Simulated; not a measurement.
# GeNH₂ (quartet): correlated methods under varied settings at distance Ge1–N2 = 5.145 Å, part 2 of 2

Gaussian basis; the settings change from run to run.

## 9. MRCISD+Q(11,7)/STO-3G

File in.yaml:

```yaml
crystal:
  periodic: [false, false, false]
  atoms:
    - {symbol: Ge, position_ang: [-0.128570, 0.463955, 2.493872]}
    - {symbol: N, position_ang: [-0.332912, -0.111993, -2.614704]}
    - {symbol: H, position_ang: [0.153367, -0.898748, 3.193918]}
    - {symbol: H, position_ang: [0.308114, 0.546786, -3.073086]}
basis:
  gaussian: {orbitals: STO-3G}
magnetization: {spin_polarized: false, initial_magnetization: 3}
correlation: {method: fic_mrcisd_q, electrons: outside_noble_gas, active_space: {window: {electrons: 11, orbitals: 7}, states: [{multiplicity: 4, weights: [0.5, 1, 1, 1]}]}}
```

The run is started by

```sh
$ dft run in.yaml --threads 1 --pin off --events-out ev --progress --plain --max-ram 2393MiB
```

The program printed:

```text
Functional definition: HF
  name "HF"
  cite "Fock, Z. Phys. 61, 126 (1930) doi:10.1007/BF01340294"
  parent pbe
  exchange = exact_x
  correlation = 0
285 factors; integrals over basis functions are off by at most 3.6e-8 eV
mean field evaluation 1: about -57320.0828 eV, gradient 5.3e0 eV
mean field evaluation 2: about -57320.0916 eV, gradient 5.3e0 eV
mean field evaluation 4: about -57320.2290 eV, gradient 3.7e-1 eV
mean field evaluation 8: about -57320.2312 eV, gradient 1.1e-2 eV
mean field evaluation 16: about -57320.2277 eV, gradient 6.7e-2 eV
mean field evaluation 32: about -57320.2237 eV, gradient 2.2e-2 eV
mean field -57320.23130151 eV, -2106.4796472824 hartree, gradient 2.1e-6 eV, S^2 3.750000; 4 other end points of the search recorded, 0 dependent functions left out
reference -57320.23130151 eV, -2106.4796472824 hartree; 22, 19 occupied and 3, 6 virtual orbitals, 285 factors
state -57320.22132595 eV, -2106.4792806871 hartree
state -57315.41153965 eV, -2106.3025243007 hartree
state -57315.40316190 eV, -2106.3022164241 hartree
state -57315.39126928 eV, -2106.3017793785 hartree
contracted CI cycle   1: correlation 0.00000000 eV, 0.0000000000 hartree, residual 7.32e0 eV
contracted CI cycle   2: correlation -1.51855639 eV, -0.0558059181 hartree, residual 1.14e0 eV
contracted CI cycle   3: correlation -1.56890879 eV, -0.0576563347 hartree, residual 2.69e-1 eV
contracted CI cycle   4: correlation -1.57178970 eV, -0.0577622059 hartree, residual 8.43e-2 eV
contracted CI cycle   5: correlation -1.57211016 eV, -0.0577739826 hartree, residual 2.44e-2 eV
contracted CI cycle   6: correlation -1.57212945 eV, -0.0577746918 hartree, residual 5.09e-3 eV
contracted CI cycle   7: correlation -1.57213029 eV, -0.0577747224 hartree, residual 1.37e-3 eV
state -57320.22132595 eV, -2106.4792806871 hartree; corrected -57321.87954175 eV, -2106.5402189937 hartree
contracted CI cycle   1: correlation 0.00000000 eV, 0.0000000000 hartree, residual 6.80e0 eV
contracted CI cycle   2: correlation -1.35821926 eV, -0.0499136370 hartree, residual 1.13e0 eV
contracted CI cycle   3: correlation -1.41330358 eV, -0.0519379485 hartree, residual 3.98e-1 eV
contracted CI cycle   4: correlation -1.42741325 eV, -0.0524564695 hartree, residual 3.46e-1 eV
contracted CI cycle   5: correlation -1.45701768 eV, -0.0535444122 hartree, residual 6.64e-1 eV
contracted CI cycle   6: correlation -1.43124486 eV, -0.0525972784 hartree, residual 5.32e-1 eV
contracted CI cycle   7: correlation -1.44920084 eV, -0.0532571487 hartree, residual 2.82e-1 eV
contracted CI cycle   8: correlation -1.45284581 eV, -0.0533910987 hartree, residual 9.89e-2 eV
contracted CI cycle   9: correlation -1.45315937 eV, -0.0534026217 hartree, residual 3.45e-2 eV
contracted CI cycle  10: correlation -1.45320530 eV, -0.0534043098 hartree, residual 1.18e-2 eV
contracted CI cycle  11: correlation -1.45317635 eV, -0.0534032457 hartree, residual 3.14e-2 eV
contracted CI cycle  12: correlation -1.45319943 eV, -0.0534040940 hartree, residual 5.78e-3 eV
contracted CI cycle  13: correlation -1.45320506 eV, -0.0534043008 hartree, residual 8.47e-3 eV
contracted CI cycle  14: correlation -1.45321987 eV, -0.0534048451 hartree, residual 1.77e-2 eV
contracted CI cycle  15: correlation -1.45320152 eV, -0.0534041709 hartree, residual 1.15e-2 eV
contracted CI cycle  16: correlation -1.45320620 eV, -0.0534043427 hartree, residual 3.28e-3 eV
contracted CI cycle  17: correlation -1.45320670 eV, -0.0534043613 hartree, residual 1.41e-3 eV
state -57315.41153965 eV, -2106.3025243007 hartree; corrected -57316.99423426 eV, -2106.3606872548 hartree
contracted CI cycle   1: correlation 0.00000000 eV, 0.0000000000 hartree, residual 6.65e0 eV
contracted CI cycle   2: correlation -1.31385577 eV, -0.0482833089 hartree, residual 1.12e0 eV
contracted CI cycle   3: correlation -1.36230364 eV, -0.0500637355 hartree, residual 3.16e-1 eV
contracted CI cycle   4: correlation -1.36642628 eV, -0.0502152397 hartree, residual 8.83e-2 eV
contracted CI cycle   5: correlation -1.36690877 eV, -0.0502329709 hartree, residual 4.55e-2 eV
contracted CI cycle   6: correlation -1.36745179 eV, -0.0502529263 hartree, residual 1.42e-1 eV
contracted CI cycle   7: correlation -1.36693536 eV, -0.0502339478 hartree, residual 4.88e-2 eV
contracted CI cycle   8: correlation -1.36724496 eV, -0.0502453256 hartree, residual 5.82e-2 eV
contracted CI cycle   9: correlation -1.36741503 eV, -0.0502515756 hartree, residual 2.54e-2 eV
contracted CI cycle  10: correlation -1.36743668 eV, -0.0502523711 hartree, residual 7.96e-3 eV
contracted CI cycle  11: correlation -1.36744102 eV, -0.0502525306 hartree, residual 4.62e-3 eV
contracted CI cycle  12: correlation -1.36744408 eV, -0.0502526431 hartree, residual 4.50e-3 eV
contracted CI cycle  13: correlation -1.36744529 eV, -0.0502526877 hartree, residual 2.46e-3 eV
contracted CI cycle  14: correlation -1.36744330 eV, -0.0502526143 hartree, residual 9.28e-3 eV
contracted CI cycle  15: correlation -1.36744465 eV, -0.0502526641 hartree, residual 1.43e-3 eV
state -57315.40316190 eV, -2106.3022164241 hartree; corrected -57316.84106812 eV, -2106.3550585030 hartree
contracted CI cycle   1: correlation 0.00000000 eV, 0.0000000000 hartree, residual 7.03e0 eV
contracted CI cycle   2: correlation -1.43887653 eV, -0.0528777371 hartree, residual 1.22e0 eV
contracted CI cycle   3: correlation -1.50547765 eV, -0.0553252833 hartree, residual 5.16e-1 eV
contracted CI cycle   4: correlation -1.54773100 eV, -0.0568780653 hartree, residual 7.03e-1 eV
contracted CI cycle   5: correlation -1.62384415 eV, -0.0596751720 hartree, residual 7.86e-1 eV
contracted CI cycle   6: correlation -1.57026622 eV, -0.0577062191 hartree, residual 8.01e-1 eV
contracted CI cycle   7: correlation -1.59626270 eV, -0.0586615722 hartree, residual 2.50e-1 eV
contracted CI cycle   8: correlation -1.59901828 eV, -0.0587628379 hartree, residual 8.15e-2 eV
contracted CI cycle   9: correlation -1.59926180 eV, -0.0587717873 hartree, residual 3.19e-2 eV
contracted CI cycle  10: correlation -1.59953405 eV, -0.0587817922 hartree, residual 1.33e-1 eV
contracted CI cycle  11: correlation -1.59924913 eV, -0.0587713215 hartree, residual 1.94e-2 eV
contracted CI cycle  12: correlation -1.59926370 eV, -0.0587718568 hartree, residual 6.05e-3 eV
contracted CI cycle  13: correlation -1.59926803 eV, -0.0587720161 hartree, residual 6.95e-3 eV
contracted CI cycle  14: correlation -1.59927366 eV, -0.0587722228 hartree, residual 6.72e-3 eV
contracted CI cycle  15: correlation -1.59926359 eV, -0.0587718529 hartree, residual 2.08e-2 eV
contracted CI cycle  16: correlation -1.59927125 eV, -0.0587721343 hartree, residual 4.01e-3 eV
contracted CI cycle  17: correlation -1.59927651 eV, -0.0587723277 hartree, residual 1.97e-2 eV
contracted CI cycle  18: correlation -1.59927078 eV, -0.0587721171 hartree, residual 1.95e-3 eV
contracted CI cycle  19: correlation -1.59927092 eV, -0.0587721222 hartree, residual 7.69e-4 eV
contracted CI cycle  20: correlation -1.59927095 eV, -0.0587721234 hartree, residual 4.83e-4 eV
contracted CI cycle  21: correlation -1.59927097 eV, -0.0587721242 hartree, residual 5.20e-4 eV
contracted CI cycle  22: correlation -1.59927094 eV, -0.0587721230 hartree, residual 9.77e-4 eV
contracted CI cycle  23: correlation -1.59927096 eV, -0.0587721239 hartree, residual 2.93e-4 eV
contracted CI cycle  24: correlation -1.59927097 eV, -0.0587721241 hartree, residual 1.70e-4 eV
contracted CI cycle  25: correlation -1.59927097 eV, -0.0587721241 hartree, residual 9.46e-5 eV
state -57315.39126928 eV, -2106.3017793785 hartree; corrected -57317.22278135 eV, -2106.3690862056 hartree
Total energy: -57317.71367274 eV, -2106.3871261315 hartree
```

Run time: 2.2 s. Hardware: 1 thread of Arm Neoverse V1, shared host.

From the report: 35 determinants; active occupations (of the averaged states) 2.00, 2.00, 1.71, 1.43, 1.29, 1.29, 1.29.

## 10. MP2 on ROHF/def2-SVP

File in.yaml:

```yaml
crystal:
  periodic: [false, false, false]
  atoms:
    - {symbol: Ge, position_ang: [-0.128570, 0.463955, 2.493872]}
    - {symbol: N, position_ang: [-0.332912, -0.111993, -2.614704]}
    - {symbol: H, position_ang: [0.153367, -0.898748, 3.193918]}
    - {symbol: H, position_ang: [0.308114, 0.546786, -3.073086]}
basis:
  gaussian: {orbitals: def2-SVP}
magnetization: {spin_polarized: false, initial_magnetization: 3}
correlation: {method: mp2, electrons: valence}
```

The command is unchanged.

The program printed (excerpt; [...] marks lines left out):

```text
Functional definition: HF
  name "HF"
  cite "Fock, Z. Phys. 61, 126 (1930) doi:10.1007/BF01340294"
  parent pbe
[...]
562 factors; integrals over basis functions are off by at most 1.3e-3 eV
[...]
mean field -57974.78647367 eV, -2130.5341061858 hartree, gradient 1.4e-6 eV, S^2 3.750000; 4 other end points of the search recorded, 0 dependent functions left out
[...]
10 core orbitals not correlated: weight in the atoms' cores, before any rotation towards them, 1.000 or more for the frozen orbitals, at most 0.000 for the correlated occupied ones
reference -57974.78647367 eV, -2130.5341061858 hartree; 12, 9 occupied and 34, 37 virtual orbitals, 562 factors
second order -8.17573619 eV of doubles, -0.17705239 eV of singles
Total energy: -57983.13926225 eV, -2130.8410655044 hartree
```

Wall time 3.4 s (1 thread of Arm Neoverse V1, shared host).

## 11. The runs in one table

Where basis and cores are those of an earlier UCCSDT(Q)/cc-pVDZ run (-57988.5043 eV), and the state is the same kind, the miss against it is given. † marks a result that the program doubts.

| level | correlated | functions | energy (eV) | from UCCSDT(Q) (meV) | time |
| --- | --- | --- | --- | --- | --- |
| MP2 on ROHF/cc-pVDZ | valence | 51 | -57987.7369 |  | 4.6 s |
| CCSD(T) on ROHF/cc-pVDZ | outside noble gas | 51 | -57988.4765 | 27.8 | 1.1 s |
| CISDTQ/STO-3G | outside noble gas | 25 | -57321.1030 |  | 1.1 s |
| CASSCF(3,4)/cc-pVDZ (mean of several states, beside a point charge) |  | 51 | -57982.5652 |  | 2.6 s |
| MP2 on UHF/def2-mTZVP | outside noble gas | 61 | -57988.2948 |  | 3 s |
| CCSD(T) on UHF/cc-pVDZ | outside noble gas | 51 | -57988.4814 | 22.9 | 25 s |
| NEVPT2(9,6)/cc-pVDZ (mean of several states) † | outside noble gas | 51 | -57983.6229 |  | 5.5 s |
| MRCISD+Q(11,7)/STO-3G (mean of several states) | outside noble gas | 25 | -57317.7137 |  | 2.2 s |
| MP2 on ROHF/def2-SVP | valence | 56 | -57983.1393 |  | 3.4 s |

## 12. Results

What follows sums up all 2 parts.

```
quantity                         value
    runs                             9
quickest          CISDTQ/STO-3G, 1.1 s
 slowest  CCSD(T) on UHF/cc-pVDZ, 25 s
```

Total energies in different bases, with other cores or another treatment of relativity can't be set against each other. CCSD(T) on UHF/cc-pVDZ took 23 times as long as CISDTQ/STO-3G; the jobs differ in more than the method. Among the correlated runs with a miss given, it spans +23 to +28 meV.
